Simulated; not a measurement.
# LaSi3Rh: elastic constants

This session takes LaSi3Rh and sets out to relax to small forces and stress and get the elastic tensor.

Method: DFT PBE, scalar-relativistic, plane waves, PAW.

1 further run of the same task is left out (set aside as unsound or not needed).

**The experiment to reproduce.**

LaRhSi₃: measured structural, superconducting and electronic properties

These values refer to the non-centrosymmetric tetragonal phase of LaRhSi₃, space group I4mm, with the BaNiSn₃ structure. Rietveld refinement of X-ray data from a powdered, arc-melted and annealed sample gave a = 4.2694 ± 0.0003 Å and c = 9.8357 ± 0.0010 Å at room temperature [1]. Thermal expansion and zero-point motion make this cell larger than a static one, by roughly a few tenths of a percent in length.

Polycrystalline material made in the same way becomes superconducting at 2.16 ± 0.08 K in zero field, as seen in magnetic susceptibility, resistivity and specific heat [1]. The normal-state specific heat gives an electronic coefficient of 6.04 mJ/(mol K²) per formula unit [1]. The T³ term, fitted between 2.25 and 7 K, corresponds to a Debye temperature of 357 K, counting all atoms in the formula unit [1].

De Haas–van Alphen work on single crystals, quoted from earlier studies, found effective masses up to 1.6 mₑ [1].

The least direct value is the electron-phonon coupling, λ ≈ 0.5, obtained from the transition and Debye temperatures by McMillan's formula with an assumed μ* = 0.13; the source concludes that coupling is weak [1]. A λ of this size would raise the electronic coefficient about 1.5-fold above the bare band value.

Sources

[1] "Specific heat and $\mu$SR study on the noncentrosymmetric superconductor LaRhSi3" (2011, arXiv:1108.0193)

The values used for the comparison:

From “Specific heat and \muSR study on the noncentrosymmetric superconductor LaRhSi3”, 2011, arxiv:1108.0193, for a ceramic of LaSi3Rh: debye temperature 357 K; lattice constant a 4.2694 ± 0.0003 Å at 300 K; lattice constant c 9.8357 ± 0.001 Å at 300 K.

How close the calculation comes is told below.

## Step 1: The starting structure

It takes space group I4mm (No. 107, tetragonal). Conventional cell: a = 4.285 Å, b = 4.285 Å, c = 9.890 Å, α = 90.00°, β = 90.00°, γ = 90.00°. La (site symmetry 4mm) is surrounded by 12 Si at 3.15 to 3.37 Å and 5 Rh at 3.39 to 3.41 Å. Around Si (site symmetry 4mm) lie 1 Rh at 2.40 Å and 4 Si at 2.60 Å and 4 La at 3.15 Å. Si (site symmetry 2mm) is surrounded by 2 Rh at 2.39 Å and 2 Si at 2.60 Å and 4 La at 3.18 to 3.37 Å. Around Rh (site symmetry 4mm) lie 5 Si at 2.39 to 2.40 Å.

Structure file:

```cif
data_structure
_symmetry_space_group_name_H-M 'I4mm'
_symmetry_Int_Tables_number 107
_cell_length_a 4.2845
_cell_length_b 4.2845
_cell_length_c 9.8896
_cell_angle_alpha 90.000
_cell_angle_beta 90.000
_cell_angle_gamma 90.000
_cell_volume 181.55
loop_
_atom_site_label
_atom_site_type_symbol
_atom_site_symmetry_multiplicity
_atom_site_Wyckoff_symbol
_atom_site_fract_x
_atom_site_fract_y
_atom_site_fract_z
_atom_site_occupancy
La1 La 2 a 0.50000 0.50000 0.49960 1
Si1 Si 2 a 0.00000 0.00000 0.41163 1
Si2 Si 4 b 0.50000 0.00000 0.26221 1
Rh1 Rh 2 a 0.50000 0.50000 0.15435 1
```

It goes back to an entry of the Materials Project.

It is the result of an earlier relaxation at this level (volume 18.15 Å³/atom; gap on the mesh: none (metal)).

## Step 2: Tight relaxation for the response runs, with the smearing for a metal

Response functions are second derivatives at a minimum, so forces and stress are first brought close to zero on the mesh and occupations that the response runs use.

input.yaml

```yaml
crystal:
  lattice:
    - [-2.1422578758, 2.1422578758, 4.9448240805]
    - [2.1422578758, -2.1422578758, 4.9448240805]
    - [2.1422578758, 2.1422578758, -4.9448240805]
  atoms:
    - { symbol: La, position: [0.9995988223, 0.9995988223, 0.0] }
    - { symbol: Si, position: [0.411630718, 0.411630718, 0.0] }
    - { symbol: Si, position: [0.2622085401, 0.7622085401, 0.5] }
    - { symbol: Si, position: [0.7622085401, 0.2622085401, 0.5] }
    - { symbol: Rh, position: [0.6543523694, 0.6543523694, 0.0] }
basis:
  ecutwfc: 420
kpoints:
  mp_grid: { grid: [12, 12, 12] }
hamiltonian:
  xc: pbe
scf:
  occupations: { method: fermi_dirac, width: 0.15 }
output:
  forces: true
  stress: true
  eigenvalues: true
relax:
  adjacent_minimum: "off"
  f_tol: 0.001
  max_steps: 60
  cell: { stress_tol: 0.01 }
```

On the command line:

```console
$ dft run input.yaml --threads 2 --pin off --max-ram 5120MiB --backend cpu --events-out ev --progress --plain --runs-dir out
```

Standard output:

```text
Warning: RAYON_NUM_THREADS=2 ignored (pool sized by the plan → 2); use --threads N
band count auto-derived: 26 (N_el = 40.0; filled up to band 20; 25 by the electrons, moments and atoms)
Engine: dft, x86_64-unknown-linux-gnu
Pseudopotentials: kind: paw
Pseudopotential: La, paw, valence charge 11, recommended cutoff 420 eV (normal), La.paw
Pseudopotential: Si, paw, valence charge 4, recommended cutoff 420 eV (normal), Si.paw
Pseudopotential: Rh, paw, valence charge 17, recommended cutoff 420 eV (normal), Rh.paw
Functional definition: PBE
  parameter kappa = 0.804
  parameter beta = 0.06672455060314922
  exchange = pbe_x(kappa = kappa, mu = beta*pi^2/3)
  correlation = pbe_c(beta = beta)
Crystal: 5 atoms, lattice volume = 90.773 Å³
Basis set: ecut = 420 eV, 1761 PW (Γ), exchange–correlation on 80×80×80 points (8 copies of the dense FFT grid, shifted against one another)
Bands: 26, of which v1, the nominal top of the filled ones, is band 20 counted from 1 (19 counted from 0)
Symmetry: 8 space group operations
Space group: I4mm (ITA 107), of the structure as read, at distance tolerance 4.5e-5 Å
k-points: 163 of 1728 (time reversal used)
Non-local potential: La, projectors of the file, l = 0: 3, l = 1: 2, l = 2: 2, l = 3: 3
Non-local potential: Si, projectors of the file, l = 0: 2, l = 1: 2, l = 2: 2
Non-local potential: Rh, projectors of the file, l = 0: 3, l = 1: 2, l = 2: 2, l = 3: 1
PAW form: soft (Blöchl's): semilocal exchange-correlation on the pseudo side does not see the compensation charge
PAW one-centre angular grid: La, 590 points (default); XC on 64 Gauss nodes
PAW one-centre angular grid: Si, 110 points (default); XC on 64 Gauss nodes
PAW one-centre angular grid: Rh, 590 points (default); XC on 64 Gauss nodes
Initial density: superposition of atomic densities (neutral atoms: chi_scale 0, normalization atom), corrected by the library's trained network
Initial wavefunctions: pseudopotential atomic-orbital guess
Functional: x = pbe(κ = 0.804, μ = 0.2195149727645171), c = pbe(β = 0.06672455060314922)
SCF iter   1: F=—  HF=-14564.678003 eV  |F-HF|=—  |Δ(HF+E_count)|=         —  Δρ=3.42e-3  dr2=1.07e-2  ethr=1.77e-3  ⟨swp⟩=5.1  Hψ=18205  notcnv=0
preconditioner: auto → Kerker (q_TF=auto, 2.380 Å⁻¹)  [metal: Δε(μ)=0.005 eV  Ē_g=8.402 eV  σ=0.150 eV  W_gap=0.01  n_scr=14 (ndim 8)  ℏωp=21.3 eV  f_vac=0.000  D(μ)=1.75/eV (n_scr^D=10)]
SCF iter   2: F=—  HF=-14564.678303 eV  |F-HF|=—  |Δ(HF+E_count)|=   3.00e-4  Δρ=1.87e-3  dr2=3.23e-3  ethr=2.67e-5  ⟨swp⟩=2.4  Hψ=7511  notcnv=0
SCF iter   3: F=—  HF=-14564.678439 eV  |F-HF|=—  |Δ(HF+E_count)|=   1.37e-4  Δρ=8.95e-4  dr2=1.08e-3  ethr=8.07e-6  ⟨swp⟩=2.0  Hψ=5845  notcnv=0
SCF iter   4: F=—  HF=-14564.678326 eV  |F-HF|=—  |Δ(HF+E_count)|=   1.14e-4  Δρ=2.62e-4  dr2=9.79e-5  ethr=2.70e-6  ⟨swp⟩=2.0  Hψ=5792  notcnv=0
SCF iter   5: F=—  HF=-14564.678320 eV  |F-HF|=—  |Δ(HF+E_count)|=   5.90e-6  Δρ=9.88e-5  dr2=1.14e-5  ethr=2.45e-7  ⟨swp⟩=2.0  Hψ=6151  notcnv=0
SCF iter   6: F=—  HF=-14564.678319 eV  |F-HF|=—  |Δ(HF+E_count)|=   7.07e-7  Δρ=3.10e-5  dr2=1.20e-6  ethr=2.86e-8  ⟨swp⟩=2.1  Hψ=6779  notcnv=0
SCF iter   7: F=-14564.678319 eV  HF=-14564.678319 eV  |F-HF|=4.11e-9  |Δ(HF+E_count)|=   8.86e-8  Δρ=5.06e-6  dr2=2.21e-8  ethr=2.50e-10  ⟨swp⟩=5.1  Hψ=21338  notcnv=0
SCF 1 converged in 7 iterations: F = -14564.678319 eV  dr2 = 2.21e-8
relax step   1: F+E_penalty+E_count = -14564.67831897 eV  Δ(F+E_penalty+E_count) = +0.000e0 eV  max|allowed force component| = 1.854e-2 eV/Å  Δτ_max = 0.0000 Å  P = +0.044 GPa  Ω = 90.773 Å³  (7 SCF iters, dr2 threshold 1.00e-7 eV, accepted)
Crystal: 5 atoms, lattice volume = 90.823 Å³
Basis set: ecut = 420 eV, 1753 PW (Γ), exchange–correlation on 80×80×80 points (8 copies of the dense FFT grid, shifted against one another)
Initial density: handed on by an earlier stage of this run
Initial wavefunctions: those handed on with the density
iter 1 solved again at ethr=1.03e-6 eV; its pass at ethr=3.10e-3 eV (dr2=4.10e-4 eV) is discarded
SCF iter   1: F=—  HF=-14564.678521 eV  |F-HF|=—  |Δ(HF+E_count)|=         —  Δρ=3.78e-4  dr2=3.95e-4  ethr=1.03e-6  ⟨swp⟩=2.1  Hψ=24606  notcnv=0
preconditioner: auto → Kerker (q_TF=auto, 2.380 Å⁻¹)  [metal: Δε(μ)=0.007 eV  Ē_g=8.421 eV  σ=0.150 eV  W_gap=0.01  n_scr=14 (ndim 8)  ℏωp=21.3 eV  f_vac=0.000  D(μ)=1.76/eV (n_scr^D=10)]
SCF iter   2: F=—  HF=-14564.678468 eV  |F-HF|=—  |Δ(HF+E_count)|=   5.32e-5  Δρ=2.29e-4  dr2=1.20e-4  ethr=9.88e-7  ⟨swp⟩=2.4  Hψ=5439  notcnv=0
SCF iter   3: F=—  HF=-14564.678446 eV  |F-HF|=—  |Δ(HF+E_count)|=   2.24e-5  Δρ=1.66e-4  dr2=6.56e-5  ethr=3.00e-7  ⟨swp⟩=2.0  Hψ=5703  notcnv=0
SCF iter   4: F=—  HF=-14564.678434 eV  |F-HF|=—  |Δ(HF+E_count)|=   1.16e-5  Δρ=3.41e-5  dr2=1.31e-6  ethr=1.64e-7  ⟨swp⟩=2.0  Hψ=5780  notcnv=0
SCF iter   5: F=—  HF=-14564.678431 eV  |F-HF|=—  |Δ(HF+E_count)|=   2.70e-6  Δρ=1.32e-5  dr2=1.34e-7  ethr=3.26e-9  ⟨swp⟩=2.0  Hψ=7427  notcnv=0
SCF iter   6: F=-14564.678431 eV  HF=-14564.678431 eV  |F-HF|=1.12e-8  |Δ(HF+E_count)|=   4.28e-9  Δρ=3.60e-6  dr2=1.60e-8  ethr=6.17e-11  ⟨swp⟩=6.4  Hψ=19722  notcnv=0
SCF 2 converged in 6 iterations: F = -14564.678431 eV  dr2 = 1.60e-8
relax step   2: F+E_penalty+E_count = -14564.67843134 eV  Δ(F+E_penalty+E_count) = -1.124e-4 eV  max|allowed force component| = 9.233e-3 eV/Å  Δτ_max = 0.0045 Å  P = -0.023 GPa  Ω = 90.823 Å³  energy of the carried Pulay correction = -1.166e-5 eV  (6 SCF iters, dr2 threshold 2.47e-8 eV, accepted)
Crystal: 5 atoms, lattice volume = 90.802 Å³
iter 1 solved again at ethr=9.61e-8 eV; its pass at ethr=3.10e-3 eV (dr2=3.84e-5 eV) is discarded
SCF iter   1: F=—  HF=-14564.678455 eV  |F-HF|=—  |Δ(HF+E_count)|=         —  Δρ=1.15e-4  dr2=3.94e-5  ethr=9.61e-8  ⟨swp⟩=1.9  Hψ=21371  notcnv=0
preconditioner: auto → Kerker (q_TF=auto, 2.380 Å⁻¹)  [metal: Δε(μ)=0.008 eV  Ē_g=8.417 eV  σ=0.150 eV  W_gap=0.01  n_scr=14 (ndim 8)  ℏωp=21.3 eV  f_vac=0.000  D(μ)=1.76/eV (n_scr^D=10)]
SCF iter   2: F=—  HF=-14564.678450 eV  |F-HF|=—  |Δ(HF+E_count)|=   4.57e-6  Δρ=6.98e-5  dr2=1.02e-5  ethr=9.61e-8  ⟨swp⟩=2.1  Hψ=5356  notcnv=0
SCF iter   3: F=—  HF=-14564.678448 eV  |F-HF|=—  |Δ(HF+E_count)|=   2.83e-6  Δρ=3.44e-5  dr2=4.72e-6  ethr=2.56e-8  ⟨swp⟩=2.6  Hψ=5902  notcnv=0
SCF iter   4: F=—  HF=-14564.678445 eV  |F-HF|=—  |Δ(HF+E_count)|=   2.75e-6  Δρ=8.52e-6  dr2=5.68e-8  ethr=1.18e-8  ⟨swp⟩=2.0  Hψ=6391  notcnv=0
SCF iter   5: F=-14564.678445 eV  HF=-14564.678445 eV  |F-HF|=5.48e-10  |Δ(HF+E_count)|=   1.22e-9  Δρ=1.60e-6  dr2=3.19e-9  ethr=1.33e-11  ⟨swp⟩=3.5  Hψ=18837  notcnv=0
SCF 3 converged in 5 iterations: F = -14564.678445 eV  dr2 = 3.19e-9
relax step   3: F+E_penalty+E_count = -14564.67844476 eV  Δ(F+E_penalty+E_count) = -1.342e-5 eV  max|allowed force component| = 4.783e-3 eV/Å  Δτ_max = 0.0013 Å  P = +0.004 GPa  Ω = 90.802 Å³  energy of the carried Pulay correction = -6.747e-6 eV  (5 SCF iters, dr2 threshold 5.33e-9 eV, accepted)
iter 1 solved again at ethr=5.96e-9 eV; its pass at ethr=3.10e-3 eV (dr2=2.38e-6 eV) is discarded
SCF iter   1: F=—  HF=-14564.678448 eV  |F-HF|=—  |Δ(HF+E_count)|=         —  Δρ=3.66e-5  dr2=2.54e-6  ethr=5.96e-9  ⟨swp⟩=2.1  Hψ=24608  notcnv=0
SCF iter   2: F=—  HF=-14564.678447 eV  |F-HF|=—  |Δ(HF+E_count)|=   1.30e-7  Δρ=2.13e-5  dr2=8.24e-7  ethr=5.96e-9  ⟨swp⟩=2.5  Hψ=5776  notcnv=0
SCF iter   3: F=—  HF=-14564.678447 eV  |F-HF|=—  |Δ(HF+E_count)|=   1.66e-7  Δρ=1.50e-5  dr2=4.58e-7  ethr=2.06e-9  ⟨swp⟩=2.0  Hψ=5684  notcnv=0
SCF iter   4: F=—  HF=-14564.678447 eV  |F-HF|=—  |Δ(HF+E_count)|=   8.66e-8  Δρ=3.42e-6  dr2=1.21e-8  ethr=1.14e-9  ⟨swp⟩=2.0  Hψ=5696  notcnv=0
SCF iter   5: F=-14564.678447 eV  HF=-14564.678447 eV  |F-HF|=2.06e-10  |Δ(HF+E_count)|=   3.37e-9  Δρ=1.17e-6  dr2=8.12e-10  ethr=3.76e-12  ⟨swp⟩=3.2  Hψ=18542  notcnv=0
SCF 4 converged in 5 iterations: F = -14564.678447 eV  dr2 = 8.12e-10
relax step   4: F+E_penalty+E_count = -14564.67844724 eV  Δ(F+E_penalty+E_count) = -2.476e-6 eV  max|allowed force component| = 5.842e-4 eV/Å  Δτ_max = 0.0004 Å  P = +0.001 GPa  Ω = 90.802 Å³  energy of the carried Pulay correction = -6.726e-6 eV  (5 SCF iters, dr2 threshold 1.50e-9 eV, accepted)
Initial wavefunctions: pseudopotential atomic-orbital guess (no wavefunctions were taken with the density)
iter 1 solved again at ethr=4.78e-7 eV; its pass at ethr=3.10e-3 eV (dr2=1.91e-4 eV) is discarded
SCF iter   1: F=—  HF=-14564.678442 eV  |F-HF|=—  |Δ(HF+E_count)|=         —  Δρ=3.09e-5  dr2=1.93e-8  ethr=4.78e-7  ⟨swp⟩=3.4  Hψ=29738  notcnv=0
eigensolver tolerance schedule: the retry pair's looser diagonalisation over-reported the residual by 9929.27 of it (diagonalisation noise at an unbounded share of the residual, at the tolerance the schedule requests for it); recorded, not acted on — ethr = c·dr2/N_el stays at c = 1.0e-1
SCF iter   2: F=—  HF=-14564.678450 eV  |F-HF|=—  |Δ(HF+E_count)|=   7.98e-6  Δρ=1.57e-5  dr2=5.24e-9  ethr=4.82e-11  ⟨swp⟩=3.2  Hψ=10067  notcnv=0
SCF iter   3: F=—  HF=-14564.678451 eV  |F-HF|=—  |Δ(HF+E_count)|=   9.93e-7  Δρ=1.97e-6  dr2=3.06e-9  ethr=1.31e-11  ⟨swp⟩=2.0  Hψ=5635  notcnv=0
SCF iter   4: F=—  HF=-14564.678451 eV  |F-HF|=—  |Δ(HF+E_count)|=   6.03e-9  Δρ=1.74e-7  dr2=3.60e-11  ethr=7.65e-12  ⟨swp⟩=2.0  Hψ=5579  notcnv=0
SCF iter   5: F=—  HF=-14564.678451 eV  |F-HF|=—  |Δ(HF+E_count)|=  1.09e-11  Δρ=1.04e-7  dr2=1.44e-11  ethr=1.00e-12  ⟨swp⟩=1.3  Hψ=4284  notcnv=0
SCF iter   6: F=—  HF=-14564.678451 eV  |F-HF|=—  |Δ(HF+E_count)|=    0.00e0  Δρ=4.09e-8  dr2=2.22e-12  ethr=1.00e-12  ⟨swp⟩=1.0  Hψ=4239  notcnv=0
SCF iter   7: F=-14564.678451 eV  HF=-14564.678451 eV  |F-HF|=1.82e-12  |Δ(HF+E_count)|=    0.00e0  Δρ=1.22e-8  dr2=1.29e-13  ethr=1.00e-12  ⟨swp⟩=5.3  Hψ=17384  notcnv=0
SCF 5 converged in 7 iterations: F = -14564.678451 eV  dr2 = 1.29e-13
relax step   5: F+E_penalty+E_count = -14564.67845052 eV  Δ(F+E_penalty+E_count) = -3.282e-6 eV  max|allowed force component| = 5.953e-4 eV/Å  Δτ_max = 0.0000 Å  P = +0.001 GPa  Ω = 90.802 Å³  stress off target by 1.06e-3 GPa  SCF on the basis re-selected at this cell (its energy is not comparable with the rows above)  (7 SCF iters)
basis re-selected at this cell: Δ(F+E_penalty+E_count) = -3.282e-6 eV, ΔP = +0.000 GPa vs the last step (what re-selecting the basis moved, of the pressure what is left beyond the Pulay correction that the steps carried, after the strain that the cell walked since its last selection, with what the two solves' SCF thresholds leave and, on support functions, any second-order correction that the steps lacked; it is no measure of the basis error at this ecutwfc). This SCF's stress stands 1.06e-3 GPa from its target on what of the cell is left free (relax.cell.stress_tol is 1.00e-2 GPa) and its largest allowed force component is 5.95e-4 eV/Å (relax.f_tol is 1.00e-3 eV/Å): within both
SCF converged after 7 iterations
Free energy (F): -14564.678451 eV
Harris-Foulkes:  -14564.678451 eV  (|F-HF|=1.82e-12)
Internal energy: -14564.549074 eV  (E = F + TS)
E sigma→0 (E₀):  -14564.613762 eV
Entropy (-TS):   -0.129377 eV (-25.875 meV/atom)
Fermi energy:    12.803184 eV
--- Per-component energies (eV) ---
  E_band       = -187.559444
  E_kinetic    = 892.139088
  E_local      = -3081.848155  (includes V_loc(G=0)·N_el)
  E_nonlocal   = 525.366746
  E_hartree    = 1195.361265
  E_xc         = -530.816456
  E_vxc        = -571.830903  (∫ρ·V_xc dr)
  E_paw        = -10541.351712  (= ΣΔE_a)
  E_vpaw       = -342.109696  (= ΣTr[D̂ρ^β])
  E_aug_tail   = 0.000946  (compensation charges beyond the density's cutoff)
  E_ewald      = -3023.400797
  E_smearing   = -0.129377  (= −TS)
  E_closure    = 0.000000  (closes the sum)
  Σ components = -14564.678451   (vs F -14564.678451, Δ=0.00e0)
--- Forces (eV/Å), atoms counted from 1 ---
  atom   1  La     0.00000000     0.00000000     0.00016662
  atom   2  Si    -0.00000000    -0.00000000    -0.00059529
  atom   3  Si    -0.00000000     0.00000000     0.00005140
  atom   4  Si     0.00000000     0.00000000     0.00005140
  atom   5  Rh    -0.00000000     0.00000000     0.00032607
  max |Σ_I F_I| component: 2.09e-7 eV/Å
--- Stress (GPa, compression-positive) ---
        0.001033       0.000000      -0.000000
        0.000000       0.001033       0.000000
       -0.000000      -0.000000       0.001059
  P = ⅓ Tr σ = 0.0010 GPa (0.010 kbar)
--- Band table (eV; the first three rows and the last of 163) ---
  k-point 0: bands = ["-65.8548", "-33.7904", "-33.7904", "-33.7737", "-19.5298", "-3.4911", "-3.2431", "-3.2431", "1.3280", "6.4030", "6.5130", "7.9049", "7.9049", "9.3174", "9.5910", "9.8919", "10.2957", "11.1178", "11.1178", "13.0645", "13.0645", "13.9782", "14.1957", "14.9403", "15.0446", "15.0446"]
  k-point 1: bands = ["-65.8548", "-33.7906", "-33.7906", "-33.7736", "-19.5276", "-3.4857", "-3.2756", "-3.2623", "1.4607", "6.2296", "6.3960", "7.7699", "8.0386", "9.4921", "9.8313", "9.8623", "10.1944", "11.2047", "11.3048", "12.3218", "12.8222", "14.1048", "14.4461", "15.0096", "15.0227", "15.0368"]
  k-point 2: bands = ["-65.8548", "-33.7910", "-33.7909", "-33.7735", "-19.5215", "-3.4736", "-3.3510", "-3.3142", "1.8278", "5.6906", "6.3031", "7.6695", "8.2978", "9.5158", "9.7295", "10.0781", "10.3142", "11.0779", "11.4694", "11.8492", "12.5943", "14.2635", "14.8053", "14.9677", "14.9819", "15.0680"]
  k-point 162: bands = ["-65.8548", "-33.7904", "-33.7904", "-33.7737", "-19.5276", "-3.6632", "-3.2496", "-3.2496", "2.2162", "5.1656", "6.2077", "8.3272", "8.3272", "8.4890", "9.9572", "10.3988", "10.3988", "10.6030", "12.5691", "13.6074", "13.6074", "14.2729", "14.3375", "14.8126", "14.9319", "15.0759"]
--- Relaxed structure (4 steps of the walk, 4 accepted, 1 SCFs on fresh bases) ---
  F+E_penalty+E_count = -14564.67845052 eV   max|allowed force component| = 5.953e-4 eV/Å   (the final SCF, on the basis selected at the relaxed cell)
  cell:  # Å, volume = 90.8019 Å³
    - [-2.1439644816295624, 2.1439644816295624, 4.938553033912152]
    - [2.1439644816295624, -2.1439644816295624, 4.938553033912152]
    - [2.1439644816295624, 2.1439644816295624, -4.938553033912152]
  atoms:
    - { symbol: La, position: [0.999961603010547, 0.999961603010547, -1.6274712889058926e-33] }
    - { symbol: Si, position: [0.4113060893272176, 0.4113060893272176, -2.1933004414576827e-33] }
    - { symbol: Si, position: [0.2621600641525019, 0.7621600641525021, 0.5000000000000001] }
    - { symbol: Si, position: [0.7621600641525021, 0.2621600641525019, 0.5000000000000001] }
    - { symbol: Rh, position: [0.6544111692572312, 0.6544111692572312, -3.600964573699337e-34] }
```

It took 91 s on 2 threads of Intel Xeon Platinum 8375C at 2.90GHz (Ice Lake), shared host; peak memory 0.71 GiB.

The steps of the relaxation:

```csv
step,energy from step 1 (eV/cell),largest force component (eV/Å),pressure (GPa),volume (Å³)
1,0.0000,0.0185,0.04,90.77
2,-0.0001,0.0092,-0.02,90.82
3,-0.0001,0.0048,0.00,90.80
4,-0.0001,0.0006,0.00,90.80
5,-0.0001,0.0006,0.00,90.80
```

Step 1 is the start. Step 5 repeats the geometry before it on a plane-wave basis chosen anew for that cell, so its energy need not be comparable with the rows above.

Lengths and angles in the start's conventional setting:

|  | before | after | change |
| --- | --- | --- | --- |
| a (Å) | 4.285 | 4.288 | +0.1 % |
| b (Å) | 4.285 | 4.288 | +0.1 % |
| c (Å) | 9.890 | 9.877 | -0.1 % |
| volume (Å³/atom) | 18.15 | 18.16 | 0.0 % |
| shortest distance (Å) | 2.393 | 2.394 | 0.0 % |
| space group (0.01 Å) | I4mm | I4mm | same |

The run keeps the 8 symmetry operations of the start, so it could not have lowered the symmetry.

[end of part 1 of 2]
